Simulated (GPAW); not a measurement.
# SrMg5 (P-6m2) in GPAW: single point with RPBE

Aim: the single point of SrMg5 with RPBE.

Program: GPAW 26.7.0. These are calculated values, not measurements. Logs are shortened: lines on timing, memory, paths and dates and some standing lists are left out, and cuts for length are marked. The log counts tension as positive stress, the text compression.

### 1 The crystal as given

Symmetry: P-6m2, No. 187, hexagonal system. The conventional cell has a = 3.522 Å, b = 3.522 Å, c = 15.377 Å, α = 90.00°, β = 90.00°, γ = 120.00°. Sr (site symmetry -6m2) is surrounded by 6 Sr at 3.52 Å and 6 Mg at 3.60 Å. Mg (site symmetry 3m) is surrounded by 9 Mg at 3.11 to 3.52 Å. Mg (site symmetry 3m) has 12 Mg at 3.11 to 3.52 Å as nearest neighbours. Mg (site symmetry -6m2) has 12 Mg at 3.12 to 3.52 Å as nearest neighbours.

The cell comes from a database or a generator and needn't be the stable form of this composition.

### 2 Single point, RPBE

run.py reads:

```python
from ase import Atoms
from ase.dft.bandgap import bandgap
from ase.io import write
from ase.units import GPa
from gpaw import GPAW, PW

atoms = Atoms(['Sr', 'Mg', 'Mg', 'Mg', 'Mg', 'Mg'],
              cell=[[3.5219821007, 0.0, 0.0],
                    [-1.7609910504, 3.0501259709, 0.0],
                    [0.0, 0.0, 15.377186]],
              scaled_positions=[[0.6666666667, 0.3333333333, 0.0],
                                [0.0, 0.0, 0.192812],
                                [0.6666666667, 0.3333333333, 0.34589],
                                [0.0, 0.0, 0.5],
                                [0.6666666667, 0.3333333333, 0.65411],
                                [0.0, 0.0, 0.807188]],
              pbc=True)

calc = GPAW(mode=PW(800),
            xc='RPBE',
            kpts={'size': (9, 9, 2), 'gamma': True},
            occupations={'name': 'methfessel-paxton', 'order': 0, 'width': 0.02},
            nbands=48,
            convergence={'density': 1e-05, 'energy': 1e-05},
            maxiter=150,
            txt='gpaw.txt')
atoms.calc = calc
energy = atoms.get_potential_energy()
forces = atoms.get_forces()
stress = atoms.get_stress()
calc.write('gs.gpw')
write('result.traj', atoms)
print(f'Energy: {energy:.6f} eV')
print('Forces (eV/A):')
print(forces.round(4))
print('Stress (GPa):', (stress / GPa).round(3))
print('Fermi level:', round(calc.get_fermi_level(), 4), 'eV')
print(f'Gap: {bandgap(calc)[0]:.4f} eV, direct: {bandgap(calc, direct=True)[0]:.4f} eV')
```

Potentials or basis: the program's PAW data sets (release 1.2.1) made for this functional, pw.

Launch:

```bash
> OMP_NUM_THREADS=1 python run.py
```

gpaw.txt:

```text
__  _  _
 | _ |_)|_||  |
 |__||  | ||/\| - 26.7.0

Input parameters:
  mode=PW(ecut=800.0),
  convergence={'density': 1e-05, 'energy': 1e-05},
  kpts=MonkhorstPack(size=(9, 9, 2), gamma=True),
  maxiter=150,
  nbands=48,
  occupations=Occupations(name='methfessel-paxton', order=0, width=0.02),
  xc=XC(name='RPBE')

Diagonalizing LCAO Hamiltonian
Converting LCAO to pw mode

       Mg

            Mg

       Mg

            Mg

       Mg

            Sr

Atoms  # Å, Bohr magnetons
|   | symbol |        x |        y |         z |    initial magnetic moments |
|---|--------|----------|----------|-----------|-----------------------------|
| 0 |     Sr | 1.760991 | 1.016709 |  0.000000 | ( 0.0000,  0.0000,  0.0000) |
| 1 |     Mg | 0.000000 | 0.000000 |  2.964906 | ( 0.0000,  0.0000,  0.0000) |
| 2 |     Mg | 1.760991 | 1.016709 |  5.318815 | ( 0.0000,  0.0000,  0.0000) |
| 3 |     Mg | 0.000000 | 0.000000 |  7.688593 | ( 0.0000,  0.0000,  0.0000) |
| 4 |     Mg | 1.760991 | 1.016709 | 10.058371 | ( 0.0000,  0.0000,  0.0000) |
| 5 |     Mg | 0.000000 | 0.000000 | 12.412280 | ( 0.0000,  0.0000,  0.0000) |

Unit cell  # Å
| periodic |         x |        y |         z |   lengths |     angles |
|----------|-----------|----------|-----------|-----------|------------|
|      yes |  3.521982 | 0.000000 |  0.000000 |  3.521982 |  90.000000 |
|      yes | -1.760991 | 3.050126 |  0.000000 |  3.521982 |  90.000000 |
|      yes |  0.000000 | 0.000000 | 15.377186 | 15.377186 | 120.000000 |

Number of symmetries: 12
Symmetry operations  # r_c * U_cc + t_c -> r_c
|    | kind |            matrix            |
|----|------|------------------------------|
|  0 |  σ   |  1, 1, 0,  0,-1, 0,  0, 0, 1 |
|  1 |  C2  |  1, 1, 0,  0,-1, 0,  0, 0,-1 |
|  2 |  E   |  1, 0, 0,  0, 1, 0,  0, 0, 1 |
|  3 |  σ   |  1, 0, 0,  0, 1, 0,  0, 0,-1 |
|  4 |  C3  |  0, 1, 0, -1,-1, 0,  0, 0, 1 |
|  5 |  S3  |  0, 1, 0, -1,-1, 0,  0, 0,-1 |
|  6 |  σ   |  0,-1, 0, -1, 0, 0,  0, 0, 1 |
|  7 |  C2  |  0,-1, 0, -1, 0, 0,  0, 0,-1 |
|  8 |  σ   | -1, 0, 0,  1, 1, 0,  0, 0, 1 |
|  9 |  C2  | -1, 0, 0,  1, 1, 0,  0, 0,-1 |
| 10 |  C3  | -1,-1, 0,  1, 0, 0,  0, 0, 1 |
| 11 |  S3  | -1,-1, 0,  1, 0, 0,  0, 0,-1 |

BZ-sampling:
  Number of BZ points: 162
  Number of IBZ points: 24

  Monkhorst-Pack size: [9, 9, 2]
  Monkhorst-Pack shift: [0.0, 0.0, 0.25]

K-points  # in reciprocal-cell coordinates
|     |                                coordinates |     weight |
|-----|--------------------------------------------|------------|
|   0 | (  0.00000000,   0.00000000,   0.00000000) | 0.00617284 |
|   1 | (  0.00000000,   0.00000000,   0.50000000) | 0.00617284 |
|   2 | (  0.11111111,   0.00000000,   0.00000000) | 0.03703704 |
|   3 | (  0.11111111,   0.00000000,   0.50000000) | 0.03703704 |
|   4 | (  0.22222222,  -0.11111111,   0.00000000) | 0.03703704 |
|   5 | (  0.22222222,  -0.11111111,   0.50000000) | 0.03703704 |
|   6 | (  0.22222222,   0.00000000,   0.00000000) | 0.03703704 |
|   7 | (  0.22222222,   0.00000000,   0.50000000) | 0.03703704 |
|   8 | (  0.33333333,  -0.11111111,   0.00000000) | 0.07407407 |
|   9 | (  0.33333333,  -0.11111111,   0.50000000) | 0.07407407 |
| ... |                                            |            |
|  23 | (  0.44444444,   0.44444444,   0.50000000) | 0.03703704 |

Plane wave coefficients: 8526
Cutoff: 800.0 eV

Spin-components: 1 (collinear spins)
Bands:           48
Projectors:      30
Spin-degeneracy: 2
Datatype:        complex128

Parallelization:
  kpt:    1
  domain: 1
  band:   1

Density:
  Valence electrons: 60.0
  Components: 1
  Grid points: [ 24  24 105]
  Charge: 0.0  # |e|

Potential:
  Grid points: [ 24  24 105]

species:
  Sr:
    name:    Strontium
    Z:       38.0
    valence: 10
    core:    28
    charge:  0.0  # [|e|]
    compensation charges:
      type: gauss
      rc: 0.40  # [Å]
      lmax: 2
    cutoffs:
      filter: 2.39  # [Å]
      core: 1.85  # [Å]
    projectors
    | kind |    occ | energy [eV] | rcut [Å] |
    |------|--------|-------------|----------|
    |   4s |  2.000 |     -40.924 |    1.291 |
    |   5s |  2.000 |      -3.484 |    1.291 |
    |   4p |  6.000 |     -22.868 |    1.291 |
    |    p |        |       4.343 |    1.291 |
    |    d |        |       0.000 |    1.254 |

    Using partial waves for Sr as LCAO basis

  Mg:
    name:    Magnesium
    Z:       12.0
    valence: 10
    core:    2
    charge:  0.0  # [|e|]
    compensation charges:
      type: gauss
      rc: 0.33  # [Å]
      lmax: 2
    cutoffs:
      filter: 1.86  # [Å]
      core: 0.54  # [Å]
    projectors
    | kind |    occ | energy [eV] | rcut [Å] |
    |------|--------|-------------|----------|
    |   2s |  2.000 |     -80.012 |    1.090 |
    |   3s |  2.000 |      -4.684 |    1.090 |
    |   2p |  6.000 |     -46.607 |    1.085 |
    |   3p |  0.000 |      -1.360 |    1.085 |
    |    d |        |       0.000 |    1.037 |

    Using partial waves for Mg as LCAO basis

Reference energy: -113766.932928  # eV

eigensolver:
  PPCG
  Converge bands: occupied
  niter=2

density mixing:
  MSR1-Mixer
  Pratt-step length: 0.05
  Maximum mixing coefficient: 0.75
  Old densities: 10
  SVD Regularization: 0.005
  Good broyden scale: 1.0
  Trust region scale: 1.0
  Backstep threshold: 4.0
  History deletion threshold: 6.0
  Fourier metric: weight=20.0, sigma=0.015

occupation numbers:
  Methfessel-Paxton:
    width: 0.0200  # eV
    order: 0

poisson solver:
  ecut: 6400.0  # eV

xc functional:
  name: RPBE with 2 nearest neighbor stencil

convergence criteria:
- Maximum integral of absolute [dens]ity change: 1e-05 electrons / valence electron
- Maximum [total energy] change in last 3 cyles: 1e-05 eV / valence electron
- Maximum integral of absolute [eigenst]ate change: 4e-08 eV^2 / valence electron
maximum number of iterations: 150

SCF iterations
|iter     | |      energy | eigst |  dens |
|---------|-|-------------|-------|-------|
|iter:   1| |   -7.309123 | +0.70 |       |
|iter:   2| |   -7.834997 | -0.10 | -1.50 |
|iter:   3| |  -11.652645 | -1.35 | -1.54 |
|iter:   4| |   -7.787440 | -1.19 | -1.10 |
|iter:   5| |   -7.765083 | -2.29 | -1.65 |
|iter:   6| |   -7.819304 | -2.15 | -1.84 |
|iter:   7| |   -7.762970 | -3.21 | -2.00 |
|iter:   8| |   -7.756447 | -3.66 | -2.45 |
|iter:   9| |   -7.756126 | -4.05 | -3.04 |
|iter:  10| |   -7.756135c| -5.04 | -3.55 |
|iter:  11| |   -7.756139c| -5.85 | -4.03 |
|iter:  12| |   -7.756140c| -6.95 | -4.64 |
|iter:  13| |   -7.756140c| -7.73c| -5.05c|

Converged in 13 steps
Energy contributions relative to reference atoms: (reference = -113766.932928)

Energy contributions:
  Kinetic:          -0.390714
  Coulomb:           9.548266
  Zero:             -0.179646
  External:          0.000000
  Xc:              -16.733563
  Entropy:          -0.000965
  Spinorbit:         0.000000
  ----------------------------
  Free energy:      -7.756622
  Extrapolated:     -7.756140

dipole moment: (-1.737152, -16.501293, -60.556431)  # |e|*Ang

Fermi level: 3.652
Eigenvalues  # (at kpt = [0.000, 0.000, 0.000])
| band index |      eig [eV] | occ [0-2] |
|------------|---------------|-----------|
|          0 |       -72.732 |     2.000 |
|        ... |               |           |
|         23 |       -13.951 |     2.000 |
|         24 |        -2.624 |     2.000 |
|         25 |        -1.982 |     2.000 |
|         26 |        -1.310 |     2.000 |
|         27 |         0.353 |     2.000 |
|         28 |         0.608 |     2.000 |
|         29 |         3.127 |     2.000 |
|         30 |         3.312 |     2.000 |
|         31 |         6.062 |     0.000 |
|         32 |         6.833 |     0.000 |
|         33 |         6.833 |     0.000 |
|         34 |         7.936 |     0.000 |
|         35 |         9.320 |     0.000 |
|         36 |         9.321 |     0.000 |
|         37 |        10.261 |     0.000 |
|         38 |        11.959 |     0.000 |
|        ... |               |           |
|         47 |        13.256 |     0.000 |

No gap
No difference between direct/indirect transitions

Forces  # eV/Ang
|        x |        y |        z |
|----------|----------|----------|
| -0.00000 |  0.00000 |  0.00000 |  # Sr   0
| -0.00000 |  0.00000 | -0.09170 |  # Mg   1
| -0.00000 |  0.00000 |  0.06115 |  # Mg   2
|  0.00000 | -0.00000 |  0.00000 |  # Mg   3
| -0.00000 |  0.00000 | -0.06115 |  # Mg   4
| -0.00000 |  0.00000 |  0.09170 |  # Mg   5

Stress tensor  # eV/Ang^3
|         x |         y |         z |
|-----------|-----------|-----------|
| -0.004733 | -0.000000 |  0.000000 |
| -0.000000 | -0.004733 |  0.000000 |
|  0.000000 |  0.000000 | -0.016869 |

# Writing to gs.gpw (mode='')
```

stdout:

```text
Energy: -7.756140 eV
Forces (eV/A):
[[-0.      0.      0.    ]
 [-0.      0.     -0.0917]
 [-0.      0.      0.0611]
 [ 0.     -0.      0.    ]
 [-0.      0.     -0.0611]
 [-0.      0.      0.0917]]
Stress (GPa): [-0.758 -0.758 -2.703  0.     0.    -0.   ]
Fermi level: 3.652 eV
Gap: 0.0000 eV, direct: 0.0000 eV
```

Run time: 3.6 min. Hardware: 1 thread of Arm Neoverse V2, shared host; peak memory 0.44 GiB.

Results:

```yaml
Free_energy: -7.7566 eV
Pressure: 1.4 GPa
Largest_force: 0.092 eV/Å
Band_gap_on_the_k_mesh: none (metal or under the smearing width)
```

Forces in eV/Å, atoms in the order of the input:
```
Sr   0.000  0.000  0.000
Mg   0.000  0.000 -0.092
Mg   0.000  0.000  0.061
Mg   0.000  0.000  0.000
Mg   0.000  0.000 -0.061
Mg   0.000  0.000  0.092
```

Stress tensor (GPa, compression positive):
```
0.76 0.00 0.00
0.00 0.76 0.00
0.00 0.00 2.70
```
